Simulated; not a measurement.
# Li9Ge4: a trial structure relaxed

Aim: relax Li9Ge4 from this start, structure listed in a database for this formula (Cmcm, No. 63), and see where it ends.

Method: DFT PBE, scalar-relativistic, plane waves, PAW.

**1. Starting point**

Symmetry: Cmcm, No. 63, orthorhombic system. The conventional cell has a = 4.463 Å, b = 7.733 Å, c = 23.739 Å, α = 90.00°, β = 90.00°, γ = 90.00°. Around Li (site symmetry m2m) lie 8 Li at 2.81 to 3.12 Å and 6 Ge at 2.84 to 2.85 Å. Around Li (site symmetry m) lie 5 Li at 2.61 to 2.72 Å and 3 Ge at 2.73 Å. Li (site symmetry m) has 8 Li at 2.72 to 2.81 Å and 6 Ge at 3.04 to 3.16 Å as nearest neighbours. Li (site symmetry m) is surrounded by 4 Ge at 2.52 to 2.74 Å and 4 Li at 2.61 to 2.73 Å. Li (site symmetry m) is surrounded by 4 Ge at 2.64 to 2.88 Å and 3 Li at 2.78 Å. Ge (site symmetry m) has 1 Ge at 2.59 Å and 7 Li at 2.73 to 2.88 Å as nearest neighbours. Around Ge (site symmetry m) lie 1 Ge at 2.41 Å and 4 Li at 2.52 to 2.64 Å.

As a file:

```cif
data_structure
_symmetry_space_group_name_H-M 'P 1'
_symmetry_Int_Tables_number 1
_cell_length_a 4.4640
_cell_length_b 4.4640
_cell_length_c 23.7395
_cell_angle_alpha 90.000
_cell_angle_beta 90.000
_cell_angle_gamma 120.021
_cell_volume 409.59
loop_
_atom_site_label
_atom_site_type_symbol
_atom_site_fract_x
_atom_site_fract_y
_atom_site_fract_z
_atom_site_occupancy
Li1 Li 0.83383 0.16617 0.75000 1
Li2 Li 0.16617 0.83383 0.25000 1
Li3 Li 0.16651 0.83349 0.01702 1
Li4 Li 0.83349 0.16651 0.98298 1
Li5 Li 0.83349 0.16651 0.51702 1
Li6 Li 0.16651 0.83349 0.48298 1
Li7 Li 0.16604 0.83396 0.13158 1
Li8 Li 0.83396 0.16604 0.86842 1
Li9 Li 0.83287 0.16713 0.09305 1
Li10 Li 0.16713 0.83287 0.90695 1
Li11 Li 0.16713 0.83287 0.59305 1
Li12 Li 0.83287 0.16713 0.40695 1
Li13 Li 0.49940 0.50060 0.32423 1
Li14 Li 0.50060 0.49940 0.67577 1
Li15 Li 0.50060 0.49940 0.82423 1
Li16 Li 0.49940 0.50060 0.17577 1
Li17 Li 0.16604 0.83396 0.36842 1
Li18 Li 0.83396 0.16604 0.63158 1
Ge1 Ge 0.49973 0.50027 0.05449 1
Ge2 Ge 0.50027 0.49973 0.94551 1
Ge3 Ge 0.50027 0.49973 0.55449 1
Ge4 Ge 0.49973 0.50027 0.44551 1
Ge5 Ge 0.83276 0.16724 0.19924 1
Ge6 Ge 0.16724 0.83276 0.80076 1
Ge7 Ge 0.16724 0.83276 0.69924 1
Ge8 Ge 0.83276 0.16724 0.30076 1
```

**2. Probe: one point at the start**

Contents of input.yaml:

```yaml
crystal:
  lattice:
    - [2.23126937, -3.86631006, 0.0]
    - [2.23126937, 3.86631006, 0.0]
    - [0.0, 0.0, 23.73947476]
  atoms:
    - { symbol: Li, position: [0.83382674, 0.16617326, 0.75] }
    - { symbol: Li, position: [0.16617326, 0.83382674, 0.25] }
    - { symbol: Li, position: [0.16650506, 0.83349494, 0.01701814] }
    - { symbol: Li, position: [0.83349494, 0.16650506, 0.98298186] }
    - { symbol: Li, position: [0.83349494, 0.16650506, 0.51701814] }
    - { symbol: Li, position: [0.16650506, 0.83349494, 0.48298186] }
    - { symbol: Li, position: [0.16604093, 0.83395907, 0.13158206] }
    - { symbol: Li, position: [0.83395907, 0.16604093, 0.86841794] }
    - { symbol: Li, position: [0.83287115, 0.16712885, 0.09305323] }
    - { symbol: Li, position: [0.16712885, 0.83287115, 0.90694677] }
    - { symbol: Li, position: [0.16712885, 0.83287115, 0.59305323] }
    - { symbol: Li, position: [0.83287115, 0.16712885, 0.40694677] }
    - { symbol: Li, position: [0.49939905, 0.50060095, 0.32422689] }
    - { symbol: Li, position: [0.50060095, 0.49939905, 0.67577311] }
    - { symbol: Li, position: [0.50060095, 0.49939905, 0.82422689] }
    - { symbol: Li, position: [0.49939905, 0.50060095, 0.17577311] }
    - { symbol: Li, position: [0.16604093, 0.83395907, 0.36841794] }
    - { symbol: Li, position: [0.83395907, 0.16604093, 0.63158206] }
    - { symbol: Ge, position: [0.49973198, 0.50026802, 0.05449228] }
    - { symbol: Ge, position: [0.50026802, 0.49973198, 0.94550772] }
    - { symbol: Ge, position: [0.50026802, 0.49973198, 0.55449228] }
    - { symbol: Ge, position: [0.49973198, 0.50026802, 0.44550772] }
    - { symbol: Ge, position: [0.8327565, 0.1672435, 0.1992432] }
    - { symbol: Ge, position: [0.1672435, 0.8327565, 0.8007568] }
    - { symbol: Ge, position: [0.1672435, 0.8327565, 0.6992432] }
    - { symbol: Ge, position: [0.8327565, 0.1672435, 0.3007568] }
basis:
  ecutwfc: 420
kpoints:
  mp_grid: { grid: [6, 6, 1] }
hamiltonian:
  xc: pbe
scf:
  occupations: { method: gaussian, width: 0.1 }
  lower_state_search: "off"
output:
  forces: true
  stress: true
  eigenvalues: true
```

On the command line:

```sh
$ dft run input.yaml --threads 4 --pin off --max-ram 10240MiB --backend cpu --events-out ev --progress --plain --runs-dir out
```

Standard output:

```text
[... 34 lines left out ...]
SCF 1 converged in 9 iterations: F = -38053.333143 eV  dr2 = 6.92e-8
SCF converged after 9 iterations
Free energy (F): -38053.333143 eV
Harris-Foulkes:  -38053.333143 eV  (|F-HF|=4.83e-8)
Internal energy: -38053.279289 eV  (E = F + TS)
E sigma→0 (E₀):  -38053.306216 eV
Entropy (-TS):   -0.053855 eV (-2.071 meV/atom)
Fermi energy:    5.395119 eV
--- Per-component energies (eV) ---
  E_band       = -2898.438090
  E_kinetic    = 1286.934696
  E_local      = -23397.348028  (includes V_loc(G=0)·N_el)
  E_nonlocal   = 2743.397440
  E_hartree    = 9980.046767
  E_xc         = -798.770374
  E_vxc        = -767.375494  (∫ρ·V_xc dr)
  E_paw        = -16532.668850  (= ΣΔE_a)
  E_vpaw       = -2724.120969  (= ΣTr[D̂ρ^β])
  E_aug_tail   = 0.002689  (compensation charges beyond the density's cutoff)
  E_ewald      = -11334.873630
  E_smearing   = -0.053855  (= −TS)
  E_closure    = -0.000000  (closes the sum)
  Σ components = -38053.333143   (vs F -38053.333143, Δ=0.00e0)
--- Forces (eV/Å), atoms counted from 1 ---
  atom   1  Li     0.00000000    -0.00158975     0.00000000
  atom   2  Li     0.00000000     0.00158975     0.00000000
  atom   3  Li    -0.00000000    -0.00058159    -0.00251997
  atom   4  Li     0.00000000     0.00058159     0.00251997
  atom   5  Li     0.00000000     0.00058159    -0.00251997
  atom   6  Li    -0.00000000    -0.00058159     0.00251997
  atom   7  Li     0.00000000    -0.00064228     0.01494855
  atom   8  Li     0.00000000     0.00064228    -0.01494855
  atom   9  Li     0.00000000    -0.00082939     0.01709237
  atom  10  Li     0.00000000     0.00082939    -0.01709237
  atom  11  Li     0.00000000     0.00082939     0.01709237
  atom  12  Li     0.00000000    -0.00082939    -0.01709237
  atom  13  Li     0.00000000    -0.00142049     0.00025332
  atom  14  Li     0.00000000     0.00142049    -0.00025332
  atom  15  Li     0.00000000     0.00142049     0.00025332
  atom  16  Li     0.00000000    -0.00142049    -0.00025332
  atom  17  Li     0.00000000    -0.00064228    -0.01494855
  atom  18  Li     0.00000000     0.00064228     0.01494855
  atom  19  Ge    -0.00000000    -0.00062936    -0.04422552
  atom  20  Ge     0.00000000     0.00062936     0.04422552
  atom  21  Ge     0.00000000     0.00062936    -0.04422552
  atom  22  Ge    -0.00000000    -0.00062936     0.04422552
  atom  23  Ge     0.00000000     0.00041230    -0.00001309
  atom  24  Ge     0.00000000    -0.00041230     0.00001309
  atom  25  Ge     0.00000000    -0.00041230    -0.00001309
  atom  26  Ge     0.00000000     0.00041230     0.00001309
  max |Σ_I F_I| component: 1.04e-17 eV/Å
--- Stress (GPa, compression-positive) ---
       -0.142825       0.000000       0.000000
        0.000000      -0.144441       0.000000
        0.000000       0.000000      -0.059696
  P = ⅓ Tr σ = -0.1157 GPa (-1.157 kbar)
--- Band table (eV; the first three rows and the last of 13) ---
  k-point 0: bands = ["-41.1946", "-41.1946", "-41.1945", "-41.1945", "-40.8881", "-40.8881", "-40.8521", "-40.8521", "-40.8316", "-40.8316", "-40.8307", "-40.8307", "-40.7400", "-40.7400", "-40.7039", "-40.7039", "-40.7033", "-40.7033", "-18.8615", "-18.8615", "-18.7872", "-18.7872", "-18.7521", "-18.7521", "-18.7521", "-18.7521", "-18.7184", "-18.7184", "-18.7184", "-18.7184", "-18.7083", "-18.7083", "-18.7083", "-18.7083", "-18.6949", "-18.6949", "-18.6949", "-18.6949", "-18.6695", "-18.6695", "-18.6694", "-18.6694", "-18.6609", "-18.6609", "-18.6609", "-18.6609", "-18.6583", "-18.6583", "-18.6582", "-18.6582", "-18.6462", "-18.6462", "-18.6462", "-18.6462", "-18.6335", "-18.6335", "-18.5972", "-18.5972", "-4.5035", "-4.4653", "-4.2071", "-4.1385", "-2.4313", "-2.0772", "-1.9293", "-1.5036", "1.6731", "2.6019", "2.7672", "4.2475", "4.5958", "4.5978", "4.6887", "4.6894", "4.7687", "4.7700", "4.9042", "4.9047", "5.8816", "6.2437", "6.2466", "6.5777", "6.5804", "6.6002", "6.6005", "6.8764", "6.8788", "7.4222", "7.4575", "7.4622", "7.5062", "7.6686", "7.7360", "7.7394", "8.0139", "8.0156", "8.0598", "8.1524", "8.1571", "8.3708", "8.5284", "8.5348", "8.7220", "8.9672", "8.9730", "9.0368", "9.1590", "9.3970", "9.3974"]
  k-point 1: bands = ["-41.1944", "-41.1943", "-41.1943", "-41.1943", "-40.8860", "-40.8860", "-40.8542", "-40.8542", "-40.8316", "-40.8316", "-40.8308", "-40.8308", "-40.7400", "-40.7400", "-40.7040", "-40.7040", "-40.7035", "-40.7035", "-18.8614", "-18.8614", "-18.7870", "-18.7870", "-18.7523", "-18.7523", "-18.7522", "-18.7522", "-18.7186", "-18.7185", "-18.7185", "-18.7185", "-18.7081", "-18.7081", "-18.7078", "-18.7078", "-18.6948", "-18.6948", "-18.6945", "-18.6945", "-18.6693", "-18.6693", "-18.6690", "-18.6690", "-18.6608", "-18.6608", "-18.6605", "-18.6605", "-18.6584", "-18.6584", "-18.6583", "-18.6583", "-18.6463", "-18.6463", "-18.6462", "-18.6462", "-18.6333", "-18.6333", "-18.5970", "-18.5970", "-4.3986", "-4.3652", "-4.1018", "-4.0420", "-2.2835", "-1.9459", "-1.8136", "-1.4102", "1.8006", "2.6873", "2.8208", "3.4052", "3.5843", "3.5896", "3.8394", "4.0359", "4.2170", "4.2425", "4.2427", "4.5950", "4.9134", "5.3559", "5.5016", "5.5576", "5.8231", "6.1560", "6.2441", "6.2618", "6.9684", "7.2988", "7.5947", "7.6853", "7.7051", "8.0484", "8.1449", "8.4976", "8.6511", "8.7220", "8.7947", "8.9629", "8.9915", "9.0512", "9.1765", "9.2182", "9.3560", "9.3991", "9.4085", "9.6107", "9.7689", "9.8952", "9.9595"]
  k-point 2: bands = ["-41.1939", "-41.1939", "-41.1938", "-41.1938", "-40.8804", "-40.8804", "-40.8596", "-40.8596", "-40.8316", "-40.8316", "-40.8309", "-40.8309", "-40.7401", "-40.7401", "-40.7041", "-40.7041", "-40.7038", "-40.7038", "-18.8611", "-18.8611", "-18.7867", "-18.7867", "-18.7525", "-18.7525", "-18.7523", "-18.7523", "-18.7188", "-18.7188", "-18.7186", "-18.7186", "-18.7077", "-18.7077", "-18.7067", "-18.7067", "-18.6945", "-18.6945", "-18.6937", "-18.6937", "-18.6689", "-18.6689", "-18.6681", "-18.6680", "-18.6607", "-18.6607", "-18.6596", "-18.6596", "-18.6585", "-18.6585", "-18.6583", "-18.6582", "-18.6465", "-18.6464", "-18.6463", "-18.6462", "-18.6328", "-18.6328", "-18.5966", "-18.5966", "-4.1582", "-4.1395", "-3.8617", "-3.8291", "-1.9008", "-1.6385", "-1.5477", "-1.2443", "1.9015", "2.0694", "2.2114", "2.3691", "2.5363", "2.7491", "2.9749", "3.3911", "3.5973", "3.6495", "3.6557", "3.6634", "4.0604", "4.2305", "4.3701", "4.5165", "4.8584", "5.6769", "5.7193", "6.5393", "6.5727", "6.9059", "7.2504", "7.3556", "7.4139", "7.5987", "7.6981", "7.9711", "8.2597", "8.9265", "9.0904", "9.3513", "9.4233", "9.8133", "10.3264", "10.3757", "10.4837", "10.8184", "10.8288", "10.9143", "10.9290", "11.2751", "11.2900"]
  k-point 12: bands = ["-41.1937", "-41.1936", "-41.1936", "-41.1936", "-40.8759", "-40.8759", "-40.8641", "-40.8641", "-40.8316", "-40.8316", "-40.8310", "-40.8310", "-40.7402", "-40.7402", "-40.7041", "-40.7041", "-40.7039", "-40.7039", "-18.8610", "-18.8610", "-18.7866", "-18.7866", "-18.7527", "-18.7526", "-18.7524", "-18.7524", "-18.7189", "-18.7189", "-18.7187", "-18.7187", "-18.7075", "-18.7075", "-18.7062", "-18.7062", "-18.6943", "-18.6943", "-18.6933", "-18.6933", "-18.6687", "-18.6687", "-18.6677", "-18.6676", "-18.6606", "-18.6606", "-18.6592", "-18.6592", "-18.6587", "-18.6587", "-18.6582", "-18.6581", "-18.6465", "-18.6465", "-18.6463", "-18.6463", "-18.6325", "-18.6325", "-18.5964", "-18.5964", "-4.0167", "-4.0105", "-3.7224", "-3.7119", "-1.5978", "-1.4546", "-1.3914", "-1.2371", "1.5081", "1.6080", "1.6917", "1.8792", "2.4832", "2.5167", "3.0833", "3.1491", "3.1562", "3.3572", "3.3609", "3.4260", "3.5190", "3.8481", "4.2149", "4.2612", "4.6129", "5.4553", "5.5054", "6.3863", "6.5940", "6.7162", "7.0379", "7.1991", "7.3715", "7.4012", "7.4587", "7.6393", "8.1754", "8.4579", "8.8773", "9.4641", "9.4869", "9.8432", "10.1697", "10.1847", "10.3129", "11.2150", "11.4678", "11.5410", "11.7559", "12.1563", "12.1898"]
```

Run time: 9.8 s. Hardware: 4 threads of Intel Xeon Platinum 8488C (Sapphire Rapids), shared host; peak memory 1.5 GiB.

Read-out: pressure -0.1 GPa, largest force 0.04 eV/Å, gap on this mesh none (metal). By this gap the next run takes a mesh of 10×10×2.

(Part 1 of 2 ends here.)
